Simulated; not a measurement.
# Al2GaH (triplet): correlated methods under varied settings at a displaced geometry (v2), part 2 of 2

Gaussian basis; the settings change from run to run. The steps go on from the part before.

## Step 9: HF (UHF)/STO-3G

Contents of in.yaml:

```yaml
crystal:
  periodic: [false, false, false]
  atoms:
    - {symbol: Al, position_ang: [0.085065, 0.663861, 2.575945]}
    - {symbol: Al, position_ang: [-0.079809, -1.221435, 0.828114]}
    - {symbol: Ga, position_ang: [-0.003189, 0.207769, -1.327041]}
    - {symbol: H, position_ang: [0.079920, 0.553563, 0.673160]}
basis:
  gaussian: {orbitals: STO-3G}
magnetization: {spin_polarized: true, initial_magnetization: 2}
hamiltonian: {xc: hf}
accuracy: high
scf: {lower_state_search: full}
output: {orbitals: {seedname: orbitals}}
```

Launch:

```bash
> dft run in.yaml --threads 1 --pin off --events-out ev --progress --plain --max-ram 2393MiB
```

Output, shortened:

```text
Functional definition: HF
  name "HF"
  cite "Fock, Z. Phys. 61, 126 (1930) doi:10.1007/BF01340294"
  parent pbe
[...]
579 factors; integrals over basis functions are off by at most 8.0e-9 eV
[...]
mean field -64748.60170875 eV, -2379.4672246181 hartree, gradient 1.3e-8 eV, S^2 2.429467; 9 other end points of the search recorded, 0 dependent functions left out
reference -64748.60170875 eV, -2379.4672246181 hartree; 30, 28 occupied and 7, 9 virtual orbitals, 579 factors
Total energy: -64748.60170875 eV, -2379.4672246181 hartree
```

It took 8.5 s on 1 thread of Arm Neoverse V1, shared host.

From the report: ⟨S²⟩ of the determinant 2.429 (pure triplet: 2.00).

## Step 10: MRCISD+Q(4,7)/STO-3G

Changes to in.yaml since step 9:

```diff
@@ -9,6 +9,4 @@
   gaussian: {orbitals: STO-3G}
-magnetization: {spin_polarized: true, initial_magnetization: 2}
-hamiltonian: {xc: hf}
-accuracy: high
-scf: {lower_state_search: full}
-output: {orbitals: {seedname: orbitals}}
+magnetization: {spin_polarized: false, initial_magnetization: 2}
+correlation: {method: fic_mrcisd_q, electrons: valence, active_space: {window: {electrons: 4, orbitals: 7}, states: [{multiplicity: 3, weights: [1, 0.5, 1]}]}}
+scf: {lower_state_search: off}
```

Launched as before.

Output:

```text
Functional definition: HF
  name "HF"
  cite "Fock, Z. Phys. 61, 126 (1930) doi:10.1007/BF01340294"
  parent pbe
  exchange = exact_x
  correlation = 0
these checks for a lower state are left out or cut short: stability, starts, cluster_reference, orbital_swaps, neighbouring_geometries, increment
560 factors; integrals over basis functions are off by at most 3.5e-8 eV
mean field evaluation 1: about -64738.2264 eV, gradient 1.8e1 eV
mean field evaluation 2: about -64738.2463 eV, gradient 1.8e1 eV
mean field evaluation 4: about -64740.4699 eV, gradient 1.0e1 eV
mean field evaluation 8: about -64741.4327 eV, gradient 2.3e1 eV
mean field evaluation 16: about -64748.4381 eV, gradient 5.4e-2 eV
mean field -64748.44287223 eV, -2379.4613874835 hartree, gradient 2.5e-6 eV, S^2 2.000000; 0 other end points of the search recorded, 0 dependent functions left out
reference -64748.44287223 eV, -2379.4613874835 hartree; 30, 28 occupied and 7, 9 virtual orbitals, 560 factors
state -64748.74631366 eV, -2379.4725387504 hartree
state -64747.72559579 eV, -2379.4350280606 hartree
state -64747.70354166 eV, -2379.4342175861 hartree
contracted CI cycle   1: correlation 0.00000000 eV, 0.0000000000 hartree, residual 8.24e0 eV
contracted CI cycle   2: correlation -2.37644107 eV, -0.0873325987 hartree, residual 2.33e0 eV
contracted CI cycle   3: correlation -2.58006462 eV, -0.0948156260 hartree, residual 7.81e-1 eV
contracted CI cycle   4: correlation -2.60145956 eV, -0.0956018753 hartree, residual 3.32e-1 eV
contracted CI cycle   5: correlation -2.60565763 eV, -0.0957561517 hartree, residual 1.65e-1 eV
contracted CI cycle   6: correlation -2.60714548 eV, -0.0958108291 hartree, residual 1.26e-1 eV
contracted CI cycle   7: correlation -2.60807162 eV, -0.0958448642 hartree, residual 9.95e-2 eV
contracted CI cycle   8: correlation -2.60853830 eV, -0.0958620144 hartree, residual 6.66e-2 eV
contracted CI cycle   9: correlation -2.60871258 eV, -0.0958684191 hartree, residual 3.98e-2 eV
contracted CI cycle  10: correlation -2.60876772 eV, -0.0958704456 hartree, residual 2.58e-2 eV
contracted CI cycle  11: correlation -2.60879199 eV, -0.0958713374 hartree, residual 1.97e-2 eV
contracted CI cycle  12: correlation -2.60880692 eV, -0.0958718859 hartree, residual 1.37e-2 eV
contracted CI cycle  13: correlation -2.60881515 eV, -0.0958721886 hartree, residual 8.73e-3 eV
contracted CI cycle  14: correlation -2.60881830 eV, -0.0958723042 hartree, residual 5.54e-3 eV
contracted CI cycle  15: correlation -2.60881927 eV, -0.0958723399 hartree, residual 3.55e-3 eV
contracted CI cycle  16: correlation -2.60881964 eV, -0.0958723534 hartree, residual 2.33e-3 eV
contracted CI cycle  17: correlation -2.60881985 eV, -0.0958723611 hartree, residual 1.50e-3 eV
state -64748.74631366 eV, -2379.4725387504 hartree; corrected -64751.66913849 eV, -2379.5799505817 hartree
contracted CI cycle   1: correlation 0.00000000 eV, 0.0000000000 hartree, residual 8.18e0 eV
contracted CI cycle   2: correlation -2.44859078 eV, -0.0899840516 hartree, residual 2.22e0 eV
contracted CI cycle   3: correlation -2.64943689 eV, -0.0973650100 hartree, residual 6.99e-1 eV
contracted CI cycle   4: correlation -2.66851498 eV, -0.0980661166 hartree, residual 2.71e-1 eV
contracted CI cycle   5: correlation -2.67133505 eV, -0.0981697523 hartree, residual 1.39e-1 eV
contracted CI cycle   6: correlation -2.67229029 eV, -0.0982048569 hartree, residual 1.05e-1 eV
contracted CI cycle   7: correlation -2.67291635 eV, -0.0982278639 hartree, residual 9.81e-2 eV
contracted CI cycle   8: correlation -2.67334177 eV, -0.0982434981 hartree, residual 8.05e-2 eV
contracted CI cycle   9: correlation -2.67355663 eV, -0.0982513938 hartree, residual 5.14e-2 eV
contracted CI cycle  10: correlation -2.67365304 eV, -0.0982549370 hartree, residual 3.47e-2 eV
contracted CI cycle  11: correlation -2.67370904 eV, -0.0982569949 hartree, residual 2.96e-2 eV
contracted CI cycle  12: correlation -2.67374860 eV, -0.0982584486 hartree, residual 2.22e-2 eV
contracted CI cycle  13: correlation -2.67376772 eV, -0.0982591515 hartree, residual 1.50e-2 eV
contracted CI cycle  14: correlation -2.67377590 eV, -0.0982594519 hartree, residual 1.10e-2 eV
contracted CI cycle  15: correlation -2.67378010 eV, -0.0982596062 hartree, residual 7.97e-3 eV
contracted CI cycle  16: correlation -2.67378287 eV, -0.0982597082 hartree, residual 6.66e-3 eV
contracted CI cycle  17: correlation -2.67378450 eV, -0.0982597679 hartree, residual 4.85e-3 eV
contracted CI cycle  18: correlation -2.67378537 eV, -0.0982597999 hartree, residual 3.10e-3 eV
contracted CI cycle  19: correlation -2.67378573 eV, -0.0982598134 hartree, residual 2.15e-3 eV
state -64747.72559579 eV, -2379.4350280606 hartree; corrected -64750.74852845 eV, -2379.5461187870 hartree
contracted CI cycle   1: correlation 0.00000000 eV, 0.0000000000 hartree, residual 8.46e0 eV
contracted CI cycle   2: correlation -2.53038490 eV, -0.0929899300 hartree, residual 2.35e0 eV
contracted CI cycle   3: correlation -2.75670653 eV, -0.1013070964 hartree, residual 7.34e-1 eV
contracted CI cycle   4: correlation -2.77763416 eV, -0.1020761728 hartree, residual 3.03e-1 eV
contracted CI cycle   5: correlation -2.78138948 eV, -0.1022141781 hartree, residual 1.53e-1 eV
contracted CI cycle   6: correlation -2.78262862 eV, -0.1022597155 hartree, residual 1.08e-1 eV
contracted CI cycle   7: correlation -2.78328704 eV, -0.1022839121 hartree, residual 8.52e-2 eV
contracted CI cycle   8: correlation -2.78365539 eV, -0.1022974488 hartree, residual 6.62e-2 eV
contracted CI cycle   9: correlation -2.78383254 eV, -0.1023039587 hartree, residual 4.45e-2 eV
contracted CI cycle  10: correlation -2.78389885 eV, -0.1023063957 hartree, residual 2.81e-2 eV
contracted CI cycle  11: correlation -2.78392771 eV, -0.1023074565 hartree, residual 1.86e-2 eV
contracted CI cycle  12: correlation -2.78394448 eV, -0.1023080724 hartree, residual 1.35e-2 eV
contracted CI cycle  13: correlation -2.78395375 eV, -0.1023084134 hartree, residual 1.02e-2 eV
contracted CI cycle  14: correlation -2.78395768 eV, -0.1023085575 hartree, residual 7.17e-3 eV
contracted CI cycle  15: correlation -2.78395934 eV, -0.1023086185 hartree, residual 4.48e-3 eV
contracted CI cycle  16: correlation -2.78396014 eV, -0.1023086483 hartree, residual 3.27e-3 eV
contracted CI cycle  17: correlation -2.78396065 eV, -0.1023086667 hartree, residual 2.55e-3 eV
contracted CI cycle  18: correlation -2.78396092 eV, -0.1023086767 hartree, residual 1.86e-3 eV
contracted CI cycle  19: correlation -2.78396106 eV, -0.1023086818 hartree, residual 1.31e-3 eV
state -64747.70354166 eV, -2379.4342175861 hartree; corrected -64750.85943447 eV, -2379.5501945079 hartree
Total energy: -64751.16113487 eV, -2379.5612817932 hartree
Checks for a lower state left out: stability, starts, cluster_reference, orbital_swaps, neighbouring_geometries, increment
```

It took 5.5 s on 1 thread of Arm Neoverse V1, shared host.

From the report: 441 determinants; active occupations (of the averaged states) 1.37, 1.36, 1.00, 0.23, 0.02, 0.01, 0.00.

## Step 11: The runs in one table

Where basis and cores are those of an earlier RCCSDT(Q)/cc-pVDZ run (-65518.9347 eV), and the records show the same count of frozen orbitals and kind of state, the miss against it is given; a blank cell means that this couldn't be shown.

```tsv
level	correlated	functions	energy (eV)	from RCCSDT(Q) (meV)	time
CCSD on ROHF/6-31G*	outside noble gas	75	-65510.5386		4.3 s
MP2 on ROHF/STO-3G	all	37	-64750.9868		11 s
BCCD(T) on ROHF/cc-pVDZ (relativity set)	outside noble gas	68	-65949.5464		4.8 s
HF (ROHF)/cc-pVDZ		68	-65512.9768	5958.0	3.3 s
CCSD on ROHF/cc-pVDZ	outside noble gas	68	-65518.5371	397.6	16 s
HF (UHF)/def2-SVP		73	-65502.8964		5.5 s
BCCD(T) on ROHF/6-31G	valence	57	-65511.6362		21 s
HF (UHF)/STO-3G		37	-64748.6017		8.5 s
MRCISD+Q(4,7)/STO-3G (mean of several states)	valence	37	-64751.1611		5.5 s
```

## Step 12: Outcome

This closing draws on all 2 parts.

```
quantity                        value
    runs                            9
quickest     HF (ROHF)/cc-pVDZ, 3.3 s
 slowest  BCCD(T) on ROHF/6-31G, 21 s
```

What this shows: Total energies in different bases, with other cores or another treatment of relativity can't be set against each other. «valence» and «outside noble gas» are the program's key words; the logs give how many orbitals each freezes, and for Ga to Kr the 3d shell needn't follow the word's plain sense. BCCD(T) on ROHF/6-31G took 6 times as long as HF (ROHF)/cc-pVDZ; the jobs differ in more than the method. Hartree-Fock, CASSCF and CASCI lack dynamic correlation by design.
